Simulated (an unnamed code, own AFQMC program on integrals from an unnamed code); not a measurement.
# The arsenic atom (quartet): AFQMC on the coupled-cluster ladder, def2-TZVP

Aim: compute the arsenic atom (quartet) with auxiliary-field quantum Monte Carlo on the same integrals as coupled cluster, and set the energies side by side.

Method: def2-TZVP, frozen cores; program: unnamed code, Gaussian basis, and an in-house AFQMC program on its integrals; all values are calculated.

The runs, in order: Full CI; PBE (unrestricted); r2SCAN (unrestricted); PBE0 (unrestricted); B3LYP (unrestricted); CCSD(T) on UHF; wB97M-V (unrestricted); B2PLYP (unrestricted); Full CI; Full CI (sextet); CCSDT(Q) on UHF; CCSDTQ on UHF; Phaseless AFQMC, CISD trial on UHF; Phaseless AFQMC, single-determinant trial on UHF; Free-projection AFQMC, CISD trial on UHF.

## (1) The atom

A free atom, in its lowest state of this spin that the program finds. No spin-orbit coupling is included. The filled d shell of As may be among the frozen orbitals whatever the setting's name suggests; the logs give the count.

1 atom, charge 0, spin multiplicity 4.

## (2) Full CI

The input, in.yaml:

```yaml
crystal:
  periodic: [false, false, false]
  atoms:
    - {symbol: As, position_ang: [0.000000, 0.000000, 0.000000]}
basis:
  gaussian: {orbitals: def2-TZVP}
magnetization: {spin_polarized: false, initial_magnetization: 3}
correlation: {method: fci, electrons: outside_noble_gas}
```

Started as:

```console
$ dft run in.yaml --threads 1 --pin off --events-out ev --progress --plain --max-ram 15360MiB --backend cuda --devices 0, --max-vram 18GiB
```

Standard output:

```text
Functional definition: HF
  name "HF"
  cite "Fock, Z. Phys. 61, 126 (1930) doi:10.1007/BF01340294"
  parent pbe
  exchange = exact_x
  correlation = 0
425 factors; integrals over basis functions are off by at most 4.5e-8 eV
mean field evaluation 1: about -60795.2545 eV, gradient 4.0e0 eV
mean field evaluation 2: about -60795.2545 eV, gradient 4.0e0 eV
mean field evaluation 4: about -60795.4906 eV, gradient 7.7e-1 eV
mean field evaluation 8: about -60795.4931 eV, gradient 5.5e-5 eV
mean field -60795.49305146 eV, -2234.1931609758 hartree, gradient 8.7e-6 eV, S^2 3.750000; 0 other end points of the search recorded, 0 dependent functions left out
mean field evaluation 16: about -60795.5191 eV, gradient 5.4e-1 eV
14 core orbitals not correlated: weight in the atoms' cores, before any rotation towards them, 1.000 or more for the frozen orbitals, at most 0.000 for the correlated occupied ones
reference -60795.49305146 eV, -2234.1931609758 hartree; 4, 1 occupied and 30, 33 virtual orbitals, 425 factors
state -60797.93448992 eV, -2234.2828821843 hartree
Total energy: -60797.93448992 eV, -2234.2828821843 hartree
```

Run time: 18 s. Hardware: 1 × NVIDIA H100 80GB HBM3 with 1 thread of AMD EPYC 7R13 (Zen 3), shared host; peak host memory 1.6 GiB.

From the report: 198,140 determinants, symmetry Au.

## (3) PBE (unrestricted)

The input, in.yaml:

```yaml
crystal:
  periodic: [false, false, false]
  atoms:
    - {symbol: As, position_ang: [0.000000, 0.000000, 0.000000]}
basis:
  gaussian: {orbitals: def2-TZVP}
magnetization: {spin_polarized: true, initial_magnetization: 3}
hamiltonian: {xc: {name: PBE}}
output: {orbitals: {seedname: orbitals}}
```

Started as:

```console
$ dft run in.yaml --threads 1 --pin off --events-out ev --progress --plain --max-ram 5120MiB --backend cpu
```

Standard output:

```text
Functional definition: PBE
  name "PBE"
  cite "Perdew, Burke & Ernzerhof, Phys. Rev. Lett. 77, 3865 (1996) doi:10.1103/PhysRevLett.77.3865"
  parent pbe
  parameter kappa = 0.804
  parameter beta = 0.06672455060314922
  exchange = pbe_x(kappa = kappa, mu = beta*pi^2/3)
  correlation = pbe_c(beta = beta)
373 factors; their error is unknown
mean field evaluation 1: about -60830.1395 eV, gradient 7.8e0 eV
mean field evaluation 2: about -60830.2028 eV, gradient 6.3e0 eV
mean field evaluation 4: about -60830.2464 eV, gradient 3.5e-2 eV
mean field evaluation 8: about -60830.2441 eV, gradient 5.4e-5 eV
mean field -60830.24414214 eV, -2235.4702400034 hartree, gradient 5.4e-5 eV, S^2 3.750388; 0 other end points of the search recorded, 0 dependent functions left out
reference -60830.24416857 eV, -2235.4702409746 hartree; 18, 15 occupied and 30, 33 virtual orbitals, 373 factors
Total energy: -60830.24416857 eV, -2235.4702409746 hartree
```

It took 0.37 s on 1 thread of AMD EPYC 7R13 (Zen 3), shared host; peak memory 1.6 GiB.

From the report: ⟨S²⟩ of the determinant 3.750 (pure quartet: 3.75).

## (4) r2SCAN (unrestricted)

Changes to in.yaml since step 3:

```diff
@@ -7,3 +7,2 @@
 magnetization: {spin_polarized: true, initial_magnetization: 3}
-hamiltonian: {xc: {name: PBE}}
-output: {orbitals: {seedname: orbitals}}
+hamiltonian: {xc: {name: r2SCAN}}
```

Launched as before.

Standard output:

```text
Functional definition: r2SCAN
  name "r2SCAN"
  cite "Furness, Kaplan, Ning, Perdew & Sun, J. Phys. Chem. Lett. 11, 8208 (2020) doi:10.1021/acs.jpclett.0c02405"
  cite "Furness, Kaplan, Ning, Perdew & Sun, J. Phys. Chem. Lett. 11, 9248 (2020) doi:10.1021/acs.jpclett.0c03077"
  parent r2scan
  parameter k0 = 0.174
  parameter k1 = 0.065
  parameter a1 = 4.9479
  exchange = r2scan_x(k0 = k0, k1 = k1, a1 = a1)
  correlation = r2scan_c
373 factors; their error is unknown
mean field evaluation 1: about -60839.1354 eV, gradient 5.0e0 eV
mean field evaluation 2: about -60839.1939 eV, gradient 2.8e0 eV
mean field evaluation 4: about -60839.2032 eV, gradient 1.3e-1 eV
mean field evaluation 8: about -60839.2009 eV, gradient 4.6e-5 eV
mean field -60839.20090654 eV, -2235.7993950237 hartree, gradient 4.6e-5 eV, S^2 3.750721; 0 other end points of the search recorded, 0 dependent functions left out
reference -60839.20091353 eV, -2235.7993952809 hartree; 18, 15 occupied and 30, 33 virtual orbitals, 373 factors
Total energy: -60839.20091353 eV, -2235.7993952809 hartree
```

Run time: 0.72 s. Hardware: 1 thread of AMD EPYC 7R13 (Zen 3), shared host; peak memory 1.6 GiB.

From the report: ⟨S²⟩ of the determinant 3.751 (pure quartet: 3.75).

## (5) PBE0 (unrestricted)

Changes to in.yaml since step 4:

```diff
@@ -7,2 +7,3 @@
 magnetization: {spin_polarized: true, initial_magnetization: 3}
-hamiltonian: {xc: {name: r2SCAN}}
+hamiltonian: {xc: {name: PBE0}}
+output: {orbitals: {seedname: orbitals}}
```

Launched as before.

Standard output:

```text
Functional definition: PBE0
  name "PBE0"
  cite "Adamo & Barone, J. Chem. Phys. 110, 6158 (1999) doi:10.1063/1.478522"
  cite "Perdew, Burke & Ernzerhof, Phys. Rev. Lett. 77, 3865 (1996) doi:10.1103/PhysRevLett.77.3865"
  parent pbe
  parameter a = 0.25
  parameter kappa = 0.804
  parameter beta = 0.06672455060314922
  exchange = (1 - a)*pbe_x(kappa = kappa, mu = beta*pi^2/3) + a*exact_x
  correlation = pbe_c(beta = beta)
318 factors; integrals over basis functions are off by at most 5.8e-5 eV
mean field evaluation 1: about -60832.0732 eV, gradient 4.2e0 eV
mean field evaluation 2: about -60832.1090 eV, gradient 2.3e0 eV
mean field evaluation 4: about -60832.1148 eV, gradient 5.0e-1 eV
mean field evaluation 8: about -60832.1160 eV, gradient 1.7e-3 eV
mean field -60832.11597780 eV, -2235.5390286949 hartree, gradient 8.9e-5 eV, S^2 3.750463; 0 other end points of the search recorded, 0 dependent functions left out
reference -60832.11599771 eV, -2235.5390294265 hartree; 18, 15 occupied and 30, 33 virtual orbitals, 318 factors
Total energy: -60832.11599771 eV, -2235.5390294265 hartree
```

It took 0.54 s on 1 thread of AMD EPYC 7R13 (Zen 3), shared host; peak memory 1.6 GiB.

From the report: ⟨S²⟩ of the determinant 3.750 (pure quartet: 3.75).

## (6) B3LYP (unrestricted)

Changes to in.yaml since step 5:

```diff
@@ -7,3 +7,2 @@
 magnetization: {spin_polarized: true, initial_magnetization: 3}
-hamiltonian: {xc: {name: PBE0}}
-output: {orbitals: {seedname: orbitals}}
+hamiltonian: {xc: {name: B3LYP}}
```

The command is unchanged.

Standard output, shortened:

```text
Functional definition: B3LYP
  name "B3LYP"
  cite "Stephens, Devlin, Chabalowski & Frisch, J. Phys. Chem. 98, 11623 (1994) doi:10.1021/j100096a001"
  cite "Becke, Phys. Rev. A 38, 3098 (1988) doi:10.1103/PhysRevA.38.3098"
  cite "Lee, Yang & Parr, Phys. Rev. B 37, 785 (1988) doi:10.1103/PhysRevB.37.785"
  cite "Vosko, Wilk & Nusair, Can. J. Phys. 58, 1200 (1980) doi:10.1139/p80-159"
[...]
318 factors; integrals over basis functions are off by at most 5.8e-5 eV
[...]
mean field -60840.54349106 eV, -2235.8487340948 hartree, gradient 5.2e-6 eV, S^2 3.750277; 0 other end points of the search recorded, 0 dependent functions left out
reference -60840.54364938 eV, -2235.8487399129 hartree; 18, 15 occupied and 30, 33 virtual orbitals, 318 factors
Total energy: -60840.54364938 eV, -2235.8487399129 hartree
```

Wall time 0.51 s (1 thread of AMD EPYC 7R13 (Zen 3), shared host); peak memory 1.6 GiB.

From the report: ⟨S²⟩ of the determinant 3.750 (pure quartet: 3.75).

## (7) CCSD(T) on UHF

Changes to in.yaml since step 6:

```diff
@@ -7,2 +7,2 @@
 magnetization: {spin_polarized: true, initial_magnetization: 3}
-hamiltonian: {xc: {name: B3LYP}}
+correlation: {method: ccsd_t, electrons: outside_noble_gas, hamiltonian_folder: ham}
```

Started as:

```console
$ dft run in.yaml --threads 1 --pin off --events-out ev --progress --plain --max-ram 15360MiB --backend cuda --devices 0, --max-vram 18GiB
```

Standard output, shortened:

```text
Functional definition: HF
  name "HF"
  cite "Fock, Z. Phys. 61, 126 (1930) doi:10.1007/BF01340294"
  parent pbe
[...]
318 factors; integrals over basis functions are off by at most 5.8e-5 eV
[...]
mean field -60795.52044160 eV, -2234.1941675450 hartree, gradient 2.7e-6 eV, S^2 3.750876; 0 other end points of the search recorded, 0 dependent functions left out
14 core orbitals not correlated: weight in the atoms' cores, before any rotation towards them, 1.000 or more for the frozen orbitals, at most 0.000 for the correlated occupied ones
reference -60795.52044160 eV, -2234.1941675450 hartree; 4, 1 occupied and 30, 33 virtual orbitals, 318 factors
second order -1.95151773 eV of doubles, -0.00000000 eV of singles
cycle   1  -2.25731789 eV  change   -3.1e-1 eV  update   3.8e-2
[...]
cycle   7  -2.33746272 eV  change    4.2e-6 eV  update   1.8e-6
perturbative correction -0.07776218 eV, -0.0028577073 hartree
Total energy: -60797.93566650 eV, -2234.2829254229 hartree
```

It took 3.5 s on 1 × NVIDIA H100 80GB HBM3 with 1 thread of AMD EPYC 7R13 (Zen 3), shared host; peak host memory 1.6 GiB.

From the report: ⟨S²⟩ of the determinant 3.751 (pure quartet: 3.75); correlation -2.4152 eV; T1 0.003; largest double amplitude 0.05.

This run also writes the integrals to the folder ham.

## (8) wB97M-V (unrestricted)

The input, in.yaml:

```yaml
crystal:
  periodic: [false, false, false]
  atoms:
    - {symbol: As, position_ang: [0.000000, 0.000000, 0.000000]}
basis:
  gaussian: {orbitals: def2-TZVP}
magnetization: {spin_polarized: true, initial_magnetization: 3}
hamiltonian: {xc: {name: wB97M-V}}
output: {orbitals: {seedname: orbitals}}
```

Started as:

```console
$ dft run in.yaml --threads 1 --pin off --events-out ev --progress --plain --max-ram 5120MiB --backend cpu
```

Standard output, shortened:

```text
Functional definition: wB97M-V
  name "wB97M-V"
  cite "Mardirossian & Head-Gordon, J. Chem. Phys. 144, 214110 (2016) doi:10.1063/1.4952647"
  cite "Becke, J. Chem. Phys. 107, 8554 (1997) doi:10.1063/1.475007"
  cite "Vydrov & Van Voorhis, J. Chem. Phys. 133, 244103 (2010) doi:10.1063/1.3521275"
  # Of w^i u^j: cxij and so on, Table III.
[...]
  gx(w, u) = 1 - cx + cx01*u + cx10*w
  gss(w, u) = css00 + css04*u^4 + css10*w + css20*w^2 + css43*w^4*u^3
  gos(w, u) = cos00 + cos10*w + (cos20 + cos21*u)*w^2 + (cos60 + cos61*u)*w^6
[...]
      + integral(e_c_pw_mod_opposite_spin*gos(b97_w_opposite, b97_u_opposite)) + vv10(b, c)
318 factors; integrals over basis functions are off by at most 5.8e-5 eV
60 factors; integrals over basis functions are off by at most 9.4e-5 eV
[...]
mean field -60836.14511653 eV, -2235.6870968122 hartree, gradient 3.1e-5 eV, S^2 3.750478; 0 other end points of the search recorded, 0 dependent functions left out
reference -60836.14513733 eV, -2235.6870975767 hartree; 18, 15 occupied and 30, 33 virtual orbitals, 318 factors
Total energy: -60836.14513733 eV, -2235.6870975767 hartree
```

Wall time 1.7 s (1 thread of AMD EPYC 7R13 (Zen 3), shared host); peak memory 1.6 GiB.

From the report: ⟨S²⟩ of the determinant 3.750 (pure quartet: 3.75).

## (9) B2PLYP (unrestricted)

Changes to in.yaml since step 8:

```diff
@@ -7,3 +7,3 @@
 magnetization: {spin_polarized: true, initial_magnetization: 3}
-hamiltonian: {xc: {name: wB97M-V}}
-output: {orbitals: {seedname: orbitals}}
+hamiltonian: {xc: {name: B2PLYP}}
+correlation: {electrons: outside_noble_gas}
```

Same command.

Standard output, shortened:

```text
Functional definition: B2PLYP
  name "B2PLYP"
  cite "Grimme, J. Chem. Phys. 124, 034108 (2006) doi:10.1063/1.2148954"
  cite "Becke, Phys. Rev. A 38, 3098 (1988) doi:10.1103/PhysRevA.38.3098"
  cite "Lee, Yang & Parr, Phys. Rev. B 37, 785 (1988) doi:10.1103/PhysRevB.37.785"
[...]
318 factors; integrals over basis functions are off by at most 5.8e-5 eV
[...]
mean field -60827.69001769 eV, -2235.3763776611 hartree, gradient 1.7e-6 eV, S^2 3.750428; 0 other end points of the search recorded, 0 dependent functions left out
14 core orbitals not correlated: weight in the atoms' cores, before any rotation towards them, 1.000 or more for the frozen orbitals, at most 0.000 for the correlated occupied ones
reference -60827.69011833 eV, -2235.3763813593 hartree; 4, 1 occupied and 30, 33 virtual orbitals, 318 factors
second order -2.38261640 eV of doubles, -0.00000000 eV of singles
Total energy: -60828.33342475 eV, -2235.4000224345 hartree
```

It took 0.57 s on 1 thread of AMD EPYC 7R13 (Zen 3), shared host; peak memory 1.6 GiB.

From the report: ⟨S²⟩ of the determinant 3.750 (pure quartet: 3.75).

## (10) Full CI

The input, in.yaml:

```yaml
hamiltonian:
  integrals:
    folder: ../ham
correlation: {method: fci}
```

Started as:

```console
$ dft run in.yaml --threads 1 --pin off --events-out ev --progress --plain --max-ram 15360MiB --backend cuda --devices 0, --max-vram 18GiB
```

Standard output:

```text
Functional definition: HF
  name "HF"
  cite "Fock, Z. Phys. 61, 126 (1930) doi:10.1007/BF01340294"
  parent pbe
  exchange = exact_x
  correlation = 0
reference -60795.52044160 eV, -2234.1941675450 hartree; 4, 1 occupied and 30, 33 virtual orbitals, 318 factors
state -60797.95338140 eV, -2234.2835764333 hartree
Total energy: -60797.95338140 eV, -2234.2835764333 hartree
```

Run time: 22 s. Hardware: 1 × NVIDIA H100 80GB HBM3 with 1 thread of AMD EPYC 7R13 (Zen 3), shared host; peak host memory 1.6 GiB.

From the report: 198,140 determinants.

## (11) Full CI (sextet)

The input, in.yaml:

```yaml
crystal:
  periodic: [false, false, false]
  atoms:
    - {symbol: As, position_ang: [0.000000, 0.000000, 0.000000]}
basis:
  gaussian: {orbitals: def2-TZVP}
magnetization: {spin_polarized: false, initial_magnetization: 5}
correlation: {method: fci, electrons: outside_noble_gas}
```

Same command.

Standard output, shortened:

```text
Functional definition: HF
  name "HF"
  cite "Fock, Z. Phys. 61, 126 (1930) doi:10.1007/BF01340294"
  parent pbe
[...]
425 factors; integrals over basis functions are off by at most 4.5e-8 eV
[...]
mean field -60780.81176382 eV, -2233.6536336063 hartree, gradient 5.0e-7 eV, S^2 8.750000; 12 other end points of the search recorded, 0 dependent functions left out
[...]
determinant -60780.81176382 eV, -2233.6536336063 hartree, with singles and doubles -60781.56972552 eV, -2233.6814881853 hartree
determinant -60780.81128426 eV, -2233.6536159830 hartree, with singles and doubles -60781.57152447 eV, -2233.6815542953 hartree
determinant -60780.81176382 eV, -2233.6536336063 hartree, with singles and doubles -60781.58742854 eV, -2233.6821387590 hartree
determinant -60780.81128426 eV, -2233.6536159830 hartree, with singles and doubles -60781.58744664 eV, -2233.6821394243 hartree
14 core orbitals not correlated: weight in the atoms' cores, before any rotation towards them, 1.000 or more for the frozen orbitals, at most 0.000 for the correlated occupied ones
reference -60780.81176382 eV, -2233.6536336063 hartree; 5, 0 occupied and 29, 34 virtual orbitals, 425 factors
state -60781.59766852 eV, -2233.6825150716 hartree
14 core orbitals not correlated: weight in the atoms' cores, before any rotation towards them, 1.000 or more for the frozen orbitals, at most 0.000 for the correlated occupied ones
state -60781.59768871 eV, -2233.6825158135 hartree
Total energy: -60781.59768871 eV, -2233.6825158135 hartree
```

Wall time 55 s (1 × NVIDIA H100 80GB HBM3 with 1 thread of AMD EPYC 7R13 (Zen 3), shared host); peak host memory 1.6 GiB.

From the report: 34,656 determinants, symmetry B3u.

## (12) CCSDT(Q) on UHF

The input, in.yaml:

```yaml
crystal:
  periodic: [false, false, false]
  atoms:
    - {symbol: As, position_ang: [0.000000, 0.000000, 0.000000]}
basis:
  gaussian: {orbitals: def2-TZVP}
magnetization: {spin_polarized: true, initial_magnetization: 3}
correlation: {method: ccsdt_q, electrons: outside_noble_gas}
```

The command is unchanged.

Standard output, shortened:

```text
Functional definition: HF
  name "HF"
  cite "Fock, Z. Phys. 61, 126 (1930) doi:10.1007/BF01340294"
  parent pbe
[...]
425 factors; integrals over basis functions are off by at most 4.5e-8 eV
[...]
mean field -60795.52044180 eV, -2234.1941675525 hartree, gradient 3.3e-6 eV, S^2 3.750876; 0 other end points of the search recorded, 0 dependent functions left out
14 core orbitals not correlated: weight in the atoms' cores, before any rotation towards them, 1.000 or more for the frozen orbitals, at most 0.000 for the correlated occupied ones
reference -60795.52044180 eV, -2234.1941675525 hartree; 4, 1 occupied and 30, 33 virtual orbitals, 425 factors
second order -1.95152823 eV of doubles, -0.00000000 eV of singles
cycle   1  -2.25732432 eV  change   -3.1e-1 eV  update   4.5e-2
[...]
cycle  10  -2.43061798 eV  change   -3.2e-8 eV  update   5.8e-8
perturbative correction -0.00199267 eV, -0.0000732295 hartree
Total energy: -60797.95305245 eV, -2234.2835643450 hartree
```

Run time: 3.9 s. Hardware: 1 × NVIDIA H100 80GB HBM3 with 1 thread of AMD EPYC 7R13 (Zen 3), shared host; peak host memory 1.6 GiB.

From the report: ⟨S²⟩ of the determinant 3.751 (pure quartet: 3.75); correlation -2.4326 eV; T1 0.003; largest double amplitude 0.06.

## (13) CCSDTQ on UHF

Changes to in.yaml since step 12:

```diff
@@ -7,2 +7,2 @@
 magnetization: {spin_polarized: true, initial_magnetization: 3}
-correlation: {method: ccsdt_q, electrons: outside_noble_gas}
+correlation: {method: ccsdtq, electrons: outside_noble_gas}
```

The command is unchanged.

Standard output, shortened:

```text
Functional definition: HF
  name "HF"
  cite "Fock, Z. Phys. 61, 126 (1930) doi:10.1007/BF01340294"
  parent pbe
[...]
425 factors; integrals over basis functions are off by at most 4.5e-8 eV
[...]
mean field -60795.52044180 eV, -2234.1941675525 hartree, gradient 3.3e-6 eV, S^2 3.750876; 0 other end points of the search recorded, 0 dependent functions left out
14 core orbitals not correlated: weight in the atoms' cores, before any rotation towards them, 1.000 or more for the frozen orbitals, at most 0.000 for the correlated occupied ones
reference -60795.52044180 eV, -2234.1941675525 hartree; 4, 1 occupied and 30, 33 virtual orbitals, 425 factors
second order -1.95152823 eV of doubles, -0.00000000 eV of singles
cycle   1  -2.25732432 eV  change   -3.1e-1 eV  update   4.5e-2
[...]
cycle   9  -2.43291630 eV  change    3.8e-7 eV  update   4.2e-7
Total energy: -60797.95335810 eV, -2234.2835755774 hartree
```

Wall time 6.5 s (1 × NVIDIA H100 80GB HBM3 with 1 thread of AMD EPYC 7R13 (Zen 3), shared host); peak host memory 1.6 GiB.

From the report: ⟨S²⟩ of the determinant 3.751 (pure quartet: 3.75); correlation -2.4329 eV; T1 0.003; largest double amplitude 0.06.

(Part 1 of 2 ends here.)
